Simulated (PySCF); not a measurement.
# C13H9FO2: NMR shifts

What do calculations give for the NMR shifts of C13H9FO2 (`O=C(F)c1ccc(Oc2ccccc2)cc1`)?

Computed with PySCF 2.14.0 and routines of our own; the level stands in each step. Atoms count from 0.

**The experiment to reproduce.**

Mengjie Cen, Xi Yang, Shanshan Zhang, Liguang Gan, Long Liu, Tieqiao Chen, Facile synthesis of acyl fluorides through deoxyfluorination of carboxylic acids (Electronic Supplementary Information) reports, for a solution: 19F shift of F2 in CDCl3 against CFCl3 17 ppm.

How close the calculation comes is told below.

## (1) The starting structure

25 atoms, charge 0, multiplicity 1; geometry from: GFN2-xTB.

## (2) NMR shifts: GIAO KT3/pcSseg-1

Job settings and geometry (Å):

```
{"job": {"kind": "nmr", "xc": "KT3", "basis": "pcSseg-1", "pop": false}, "charge": 0, "multiplicity": 1}
O     -5.526114    -0.914675    -0.275548
C     -4.638746    -0.356992     0.279661
F     -4.916319     0.315953     1.445360
C     -3.231219    -0.269570    -0.081278
C     -2.800270    -0.915462    -1.246132
C     -1.474007    -0.889532    -1.605238
C     -0.543196    -0.223001    -0.800935
O      0.742073    -0.226981    -1.222658
C      1.766220     0.036042    -0.334199
C      1.837280    -0.582365     0.909072
C      2.915280    -0.327716     1.737159
C      3.922047     0.532206     1.330990
C      3.856966     1.129173     0.083240
C      2.782040     0.885664    -0.752141
C     -0.976080     0.453491     0.341446
C     -2.306266     0.429526     0.696879
H     -3.526138    -1.440217    -1.848114
H     -1.123942    -1.381708    -2.498744
H      1.054531    -1.260253     1.217628
H      2.966802    -0.806464     2.703610
H      4.756963     0.733824     1.984233
H      4.642359     1.794131    -0.241946
H      2.713149     1.345289    -1.725594
H     -0.263968     1.002289     0.939461
H     -2.636006     0.951833     1.581982
```

Level: GIAO KT3/pcSseg-1 NMR shielding, non-relativistic, gas phase.

On the command line:

```console
> OMP_NUM_THREADS=1 python large_run.py task.json out
```

This one command runs all jobs of the session in turn.

Log:

```text
start: PBE on a coarse grid of 21926 points
cycle   1  E = -749.7195851308  dE =  2.761e+00  |g| = 1.168e+00  |ddm| = 5.354e+00
cycle   2  E = -748.5972398238  dE =  1.122e+00  |g| = 2.615e+00  |ddm| = 3.518e+00
cycle   3  E = -749.8969945388  dE = -1.300e+00  |g| = 6.839e-01  |ddm| = 2.862e+00
cycle   4  E = -749.9884591370  dE = -9.146e-02  |g| = 1.614e-01  |ddm| = 7.194e-01
cycle   5  E = -749.9910481564  dE = -2.589e-03  |g| = 9.394e-02  |ddm| = 1.900e-01
cycle   6  E = -749.9928072678  dE = -1.759e-03  |g| = 2.507e-02  |ddm| = 1.150e-01
cycle   7  E = -749.9929374969  dE = -1.302e-04  |g| = 1.050e-02  |ddm| = 3.323e-02
cycle   8  E = -749.9929618936  dE = -2.440e-05  |g| = 4.043e-03  |ddm| = 1.363e-02
final grid: 208299 points
cycle   9  E = -762.4536433597  dE = -3.036e-02  |g| = 2.423e-01  |ddm| = 9.135e-01
cycle  10  E = -762.4188255445  dE =  3.482e-02  |g| = 5.019e-01  |ddm| = 7.219e-01
cycle  11  E = -762.4615034569  dE = -4.268e-02  |g| = 7.920e-02  |ddm| = 5.248e-01
cycle  12  E = -762.4629341439  dE = -1.431e-03  |g| = 1.870e-02  |ddm| = 9.404e-02
cycle  13  E = -762.4630153362  dE = -8.119e-05  |g| = 4.811e-03  |ddm| = 2.435e-02
cycle  14  E = -762.4630201596  dE = -4.823e-06  |g| = 2.668e-03  |ddm| = 7.983e-03
cycle  15  E = -762.4630223249  dE = -2.165e-06  |g| = 7.890e-04  |ddm| = 3.220e-03
cycle  16  E = -762.4630225868  dE = -2.619e-07  |g| = 3.325e-04  |ddm| = 1.051e-03
cycle  17  E = -762.4630217211  dE =  8.657e-07  |g| = 8.649e-05  |ddm| = 3.972e-04
converged SCF energy = -762.4630217211

GIAO shielding tensors (ppm)
atom      isotropic    diamagn.    paramagn.     s11        s22        s33       span
  0 O      -55.058     401.009    -456.067   -262.828   -159.766    257.418    520.246
  1 C       30.686     245.347    -214.661    -64.153     41.670    114.541    178.694
  2 F      147.477     480.615    -333.138    -71.367    219.512    294.287    365.654
  3 C       72.166     263.326    -191.160     -3.872     62.101    158.269    162.141
  4 C       55.481     249.974    -194.492    -43.153     38.763    170.834    213.987
  5 C       70.957     253.447    -182.490     -7.953     58.700    162.123    170.076
  6 C       26.784     256.571    -229.787    -48.971     20.564    108.759    157.731
  7 O      134.298     403.284    -268.987     51.780    135.638    215.475    163.694
  8 C       33.793     254.416    -220.623    -45.324     40.427    106.275    151.599
  9 C       71.151     254.479    -183.328    -11.438     53.411    171.479    182.917
 10 C       61.906     251.728    -189.823    -36.217     50.974    170.959    207.176
 11 C       65.810     251.681    -185.871    -31.051     53.383    175.098    206.149
 12 C       60.519     251.587    -191.069    -38.972     49.619    170.909    209.881
 13 C       69.399     250.980    -181.581    -14.091     58.685    163.604    177.695
 14 C       76.187     258.730    -182.543     -1.705     55.382    174.884    176.589
 15 C       57.702     252.066    -194.364    -34.482     37.596    169.992    204.474
 16 H       23.550      32.511      -8.962     19.830     23.661     27.158      7.329
 17 H       24.542      33.213      -8.671     20.846     24.721     28.061      7.215
 18 H       24.678      35.296     -10.618     20.655     22.890     30.490      9.835
 19 H       24.398      30.752      -6.354     21.058     24.786     27.349      6.291
 20 H       24.563      27.995      -3.433     21.508     25.650     26.530      5.022
 21 H       24.243      28.238      -3.994     21.027     24.974     26.729      5.703
 22 H       24.521      33.394      -8.873     20.860     24.309     28.394      7.534
 23 H       24.818      36.604     -11.786     19.522     23.057     31.875     12.353
 24 H       23.875      33.073      -9.199     19.576     23.504     28.545      8.969
```

Wall time 18 s (1 thread of Arm Neoverse V2, shared host); peak memory 0.54 GiB.

Shifts follow as δ = σ(reference) − σ, with reference shieldings (ppm) from runs at the same level and on the same kind of geometry: 1H TMS 31.76, 13C TMS 184.7, 19F CFCl3 142.4, 17O H2O 330.8. The references are single molecules in the gas phase, so shifts against H2O, NH3, PH3, H3PO4 or CFCl3 are not on the usual liquid scales and can be off by tens of ppm. Atoms listed in one row are averaged.

| atoms | environment | σ (ppm) | δ (ppm) | measured |
| --- | --- | --- | --- | --- |
| C6 | aromatic carbon bearing oxygen | 26.8 | 157.9 | – |
| C1 | carbonyl carbon | 30.7 | 154.0 | – |
| C8 | aromatic carbon bearing oxygen | 33.8 | 150.9 | – |
| C4, C15 | aromatic CH | 56.6 | 128.1 | – |
| C10, C12 | aromatic CH | 61.2 | 123.5 | – |
| C11 | aromatic CH | 65.8 | 118.9 | – |
| C9, C13 | aromatic CH | 70.3 | 114.4 | – |
| C3 | substituted aromatic carbon | 72.2 | 112.6 | – |
| C5, C14 | aromatic CH | 73.6 | 111.2 | – |
| H16, H24 | hydrogen on an aromatic CH | 23.71 | 8.05 | – |
| H19, H21 | hydrogen on an aromatic CH | 24.32 | 7.44 | – |
| H20 | hydrogen on an aromatic CH | 24.56 | 7.20 | – |
| H18, H22 | hydrogen on an aromatic CH | 24.60 | 7.16 | – |
| H17, H23 | hydrogen on an aromatic CH | 24.68 | 7.08 | – |
| O0 | carbonyl oxygen | -55.1 | 385.8 | – |
| O7 | ether oxygen | 134.3 | 196.5 | – |
| F2 | fluorine bonded to C | 147.5 | -5.1 | 17.0 |

Sources of the measured values: solution, CDCl3; Mengjie Cen, Xi Yang, Shanshan Zhang, Liguang Gan, Long Liu, Tieqiao Chen, Facile synthesis of acyl fluorides through deoxyfluorination of carboxylic acids (Electronic Supplementary Information), against CFCl3.

Ring of atoms C3, C4, C5, C6, C14, C15: NICS(0) -8.3, NICS(1) -9.7, NICS(1)zz -22.9 ppm (means of both faces).

Ring of atoms C8, C9, C10, C11, C12, C13: NICS(0) -9.2, NICS(1) -10.4, NICS(1)zz -26.6 ppm (means of both faces).

## (3) Outcome

```
                                                              quantity                                                              value
13C shifts against TMS (KT3/pcSseg-1, means over atoms taken as alike)  157.9, 154.0, 150.9, 128.1, 123.5, 118.9, 114.4, 112.6, 111.2 ppm
 1H shifts against TMS (KT3/pcSseg-1, means over atoms taken as alike)                                   8.05, 7.44, 7.20, 7.16, 7.08 ppm
                                 17O shifts against H2O (KT3/pcSseg-1)                                                   385.8, 196.5 ppm
                               19F shifts against CFCl3 (KT3/pcSseg-1)                                                           -5.1 ppm
                              measured, and computed on the same scale                                                F2 δ 17.0, -5.1 ppm
```

**Reading.** At KT3/pcSseg-1: The largest span, 520 ppm, is at O0, where the paramagnetic term is -456 ppm. The one measured 19F shift is missed by -22.1 ppm (computed less measured, unscaled). Vibration, temperature and solvent are missing from the calculation, and it holds one conformer, so part of the miss against the measured shifts is not the functional's. NICS(1)zz of -23 ppm above the planar ring from C3 marks a diatropic (aromatic) ring current. NICS(1)zz of -27 ppm above the planar ring from C8 marks a diatropic (aromatic) ring current.
